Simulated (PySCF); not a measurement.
**AlHSClF (SMILES [F][Al]([SH])[Cl]) at B3LYP/6-31G(d) (spherical functions)**

Aim: the vertical electron affinity of AlHSClF at B3LYP/6-31G* (spherical functions), from 2 runs. The job is set up through a Python script.

The calculation is run with PySCF 2.14.0.

5 further runs of the same task are left out: 5 set aside as unsound or not needed.

### 1 The structure to begin with

The species is AlHSClF (5 atoms), meant as a singlet with charge 0. As SMILES, `[F][Al]([SH])[Cl]`. The shape is that of a PBE0-D4/def2-TZVP optimisation. This is one conformer, not always the lowest.

Bond lengths: F1–Al2 1.637 Å, Al2–S3 2.155 Å, Al2–Cl4 2.076 Å, S3–H5 1.345 Å. Angles: F1–Al2–S3 118.4°, F1–Al2–Cl4 119.2°, S3–Al2–Cl4 122.4°, Al2–S3–H5 91.8°.

### 2 The energy at B3LYP/6-31G(d) (spherical functions)

Input file calc.py:

```python
from pyscf import gto, dft

system = gto.M(
    atom='''
F       -1.074800      -1.532300       1.120000
Al      -0.434500      -0.368700       0.162600
S        1.608200       0.228100       0.503500
Cl      -1.607500       0.476200      -1.328000
H        1.558300       1.123100      -0.499600
''',
    verbose=4,
    max_memory=1860,
    basis='6-31g*',
)

mf = dft.RKS(system)
mf.xc = 'b3lyp'
mf.conv_tol = 1e-10
mf.grids.level = 5
mf.kernel()
if not mf.converged:
    mf = mf.newton().run(mf.mo_coeff, mf.mo_occ)

e_final = mf.e_tot
print('Final energy', e_final)
```

Launch:

```
$ OMP_NUM_THREADS=1 python calc.py
```

The program printed:

```text
PySCF version 2.14.0

[INPUT] num. atoms = 5
[INPUT] num. electrons = 56
[INPUT] charge = 0
[INPUT] spin (= nelec alpha-beta = 2S) = 0
[INPUT] symmetry False subgroup None
[INPUT] Mole.unit = angstrom
[INPUT] Symbol           X                Y                Z      unit          X                Y                Z       unit  Magmom
[INPUT]  1 F     -1.074800000000  -1.532300000000   1.120000000000 AA   -2.031077638683  -2.895627340671   2.116493259513 Bohr   0.0
[INPUT]  2 Al    -0.434500000000  -0.368700000000   0.162600000000 AA   -0.821086001124  -0.696742022127   0.307269467854 Bohr   0.0
[INPUT]  3 S      1.608200000000   0.228100000000   0.503500000000 AA    3.039057553526   0.431046529013   0.951477103719 Bohr   0.0
[INPUT]  4 Cl    -1.607500000000   0.476200000000  -1.328000000000 AA   -3.037734745238   0.899887580518  -2.509556293422 Bohr   0.0
[INPUT]  5 H      1.558300000000   1.123100000000  -0.499600000000 AA    2.944760219910   2.122351410499  -0.944107171833 Bohr   0.0

nuclear repulsion = 245.379343769557
number of shells = 32
number of NR pGTOs = 184
number of NR cGTOs = 70
basis = 6-31g*
ecp = {}

******** <class 'pyscf.dft.rks.RKS'> ********
method = RKS
initial guess = minao
damping factor = 0
level_shift factor = 0
DIIS = <class 'pyscf.scf.diis.CDIIS'>
diis_start_cycle = 1
diis_space = 8
diis_damp = 0
SCF conv_tol = 1e-10
SCF conv_tol_grad = None
SCF max_cycles = 50
direct_scf = True
direct_scf_tol = 1e-13
XC library pyscf.dft.libxc version 7.0.0
    S. Lehtola, C. Steigemann, M. J.T. Oliveira, and M. A.L. Marques.,  SoftwareX 7, 1–5 (2018)
XC functionals = b3lyp
    P. J. Stephens, F. J. Devlin, C. F. Chabalowski, and M. J. Frisch.,  J. Phys. Chem. 98, 11623 (1994)
radial grids:
    Treutler-Ahlrichs [JCP 102, 346 (1995); DOI:10.1063/1.469408] (M4) radial grids

becke partition: Becke, JCP 88, 2547 (1988); DOI:10.1063/1.454033
pruning grids: <function nwchem_prune>
grids dens level: 5
symmetrized grids: False
atomic radii adjust function: <function treutler_atomic_radii_adjust>
small_rho_cutoff = 0
Set gradient conv threshold to 1e-05
Initial guess from minao.
tot grids = 196568
init E= -1201.62154922376
  HOMO = -0.313763371664338  LUMO = -0.0819858205500612  gap/eV = 6.30699
cycle= 1 E= -1201.33877322972  delta_E= 0.283  |g|= 0.702  |ddm|= 2.23
  HOMO = -0.257221898830592  LUMO = -0.0478012211801513  gap/eV = 5.69863
cycle= 2 E= -1201.15087629533  delta_E= 0.188  |g|= 1.28  |ddm|= 1.61
  HOMO = -0.281675699142128  LUMO = -0.0479206759907163  gap/eV = 6.36080
cycle= 3 E= -1201.43832656983  delta_E= -0.287  |g|= 0.113  |ddm|= 0.977
  HOMO = -0.295691530417571  LUMO = -0.0485220606135282  gap/eV = 6.72582
cycle= 4 E= -1201.44180342448  delta_E= -0.00348  |g|= 0.0303  |ddm|= 0.18
  HOMO = -0.293118569301566  LUMO = -0.049264675597593  gap/eV = 6.63560
cycle= 5 E= -1201.44206768501  delta_E= -0.000264  |g|= 0.00637  |ddm|= 0.0431
  HOMO = -0.292993560816392  LUMO = -0.0484963182376763  gap/eV = 6.65311
cycle= 6 E= -1201.44208054819  delta_E= -1.29e-05  |g|= 0.00118  |ddm|= 0.00983
  HOMO = -0.29285033259428  LUMO = -0.0485441135537457  gap/eV = 6.64791
cycle= 7 E= -1201.44208087302  delta_E= -3.25e-07  |g|= 0.000314  |ddm|= 0.00159
  HOMO = -0.292909611927641  LUMO = -0.0485567372020066  gap/eV = 6.64918
cycle= 8 E= -1201.44208090644  delta_E= -3.34e-08  |g|= 4.94e-05  |ddm|= 0.000512
  HOMO = -0.292903199381073  LUMO = -0.048554581748935  gap/eV = 6.64906
cycle= 9 E= -1201.44208090715  delta_E= -7.17e-10  |g|= 1.54e-05  |ddm|= 7.98e-05
  HOMO = -0.292903769969199  LUMO = -0.0485544120059078  gap/eV = 6.64908
cycle= 10 E= -1201.44208090722  delta_E= -6.53e-11  |g|= 2.19e-06  |ddm|= 1.87e-05
  HOMO = -0.2929042511551  LUMO = -0.0485544867368275  gap/eV = 6.64910
Extra cycle  E= -1201.44208090722  delta_E= 1.82e-12  |g|= 3.16e-06  |ddm|= 5.28e-06
converged SCF energy = -1201.44208090722
Final energy -1201.442080907217
```

It took 8.4 s on 1 thread of Intel Xeon 6975P-C (Granite Rapids), shared host; peak memory 0.37 GiB.

### 3 The doublet anion, same level

Input file input.py:

```python
from pyscf import gto, dft

mol = gto.Mole()
mol.atom = [
    ('F', (-1.074800, -1.532300, 1.120000)),
    ('Al', (-0.434500, -0.368700, 0.162600)),
    ('S', (1.608200, 0.228100, 0.503500)),
    ('Cl', (-1.607500, 0.476200, -1.328000)),
    ('H', (1.558300, 1.123100, -0.499600)),
]
mol.max_memory = 1860
mol.charge = -1
mol.spin = 1
mol.verbose = 4
mol.basis = '6-31g*'
mol.build()

ks = dft.UKS(mol, xc='b3lyp')
ks.conv_tol = 1e-10
ks.grids.level = 5
ks.kernel()
if not ks.converged:
    ks = ks.newton().run(ks.mo_coeff, ks.mo_occ)

energy = ks.e_tot
print('E = %.10f Eh' % energy)
```

Launch:

```
$ OMP_NUM_THREADS=1 python input.py
```

The program printed:

```text
PySCF version 2.14.0

[INPUT] num. atoms = 5
[INPUT] num. electrons = 57
[INPUT] charge = -1
[INPUT] spin (= nelec alpha-beta = 2S) = 1
[INPUT] symmetry False subgroup None
[INPUT] Mole.unit = angstrom
[INPUT] Symbol           X                Y                Z      unit          X                Y                Z       unit  Magmom
[INPUT]  1 F     -1.074800000000  -1.532300000000   1.120000000000 AA   -2.031077638683  -2.895627340671   2.116493259513 Bohr   0.0
[INPUT]  2 Al    -0.434500000000  -0.368700000000   0.162600000000 AA   -0.821086001124  -0.696742022127   0.307269467854 Bohr   0.0
[INPUT]  3 S      1.608200000000   0.228100000000   0.503500000000 AA    3.039057553526   0.431046529013   0.951477103719 Bohr   0.0
[INPUT]  4 Cl    -1.607500000000   0.476200000000  -1.328000000000 AA   -3.037734745238   0.899887580518  -2.509556293422 Bohr   0.0
[INPUT]  5 H      1.558300000000   1.123100000000  -0.499600000000 AA    2.944760219910   2.122351410499  -0.944107171833 Bohr   0.0

nuclear repulsion = 245.379343769557
number of shells = 32
number of NR pGTOs = 184
number of NR cGTOs = 70
basis = 6-31g*
ecp = {}

[... 34 lines left out ...]
WARN: HOMO -0.0819858205500608 >= LUMO -0.0819858205500643
[... 50 lines left out ...]
converged SCF energy = -1201.42048360567  <S^2> = 0.75227502  2S+1 = 2.0022737
E = -1201.4204836057 Eh
```

Wall time 14 s (1 thread of Intel Xeon 6975P-C (Granite Rapids), shared host); peak memory 0.39 GiB.

### 4 Summary of results

Level: B3LYP/6-31G* (spherical functions).

| quantity | value |
| --- | --- |
| singlet AlHSClF: total energy | -1201.44208 Eh |
| singlet AlHSClF: dipole moment | 1.24 D |
| singlet AlHSClF: HOMO energy | -7.97 eV |
| singlet AlHSClF: LUMO energy | -1.32 eV |
| singlet AlHSClF: HOMO–LUMO gap | 6.65 eV |
| doublet anion: total energy | -1201.42048 Eh |
| doublet anion: HOMO energy (highest over α and β) | 2.50 eV |
| doublet anion: LUMO energy (lowest over α and β) | 4.06 eV |
| doublet anion: ⟨S²⟩ | 0.752 |
| vertical electron affinity (to the doublet anion) | -0.588 eV |

In words: The anion lies 0.59 eV (56.7 kJ/mol) above the neutral: the electron isn't bound at this level, and such a value depends on the basis. Without diffuse functions anions come out too high. Mulliken charges (singlet AlHSClF) run from -0.43 on F1 to +0.77 on Al2. The HOMO (doublet anion) lies at positive energy, 2.50 eV; only total energies tell whether the electron is bound.
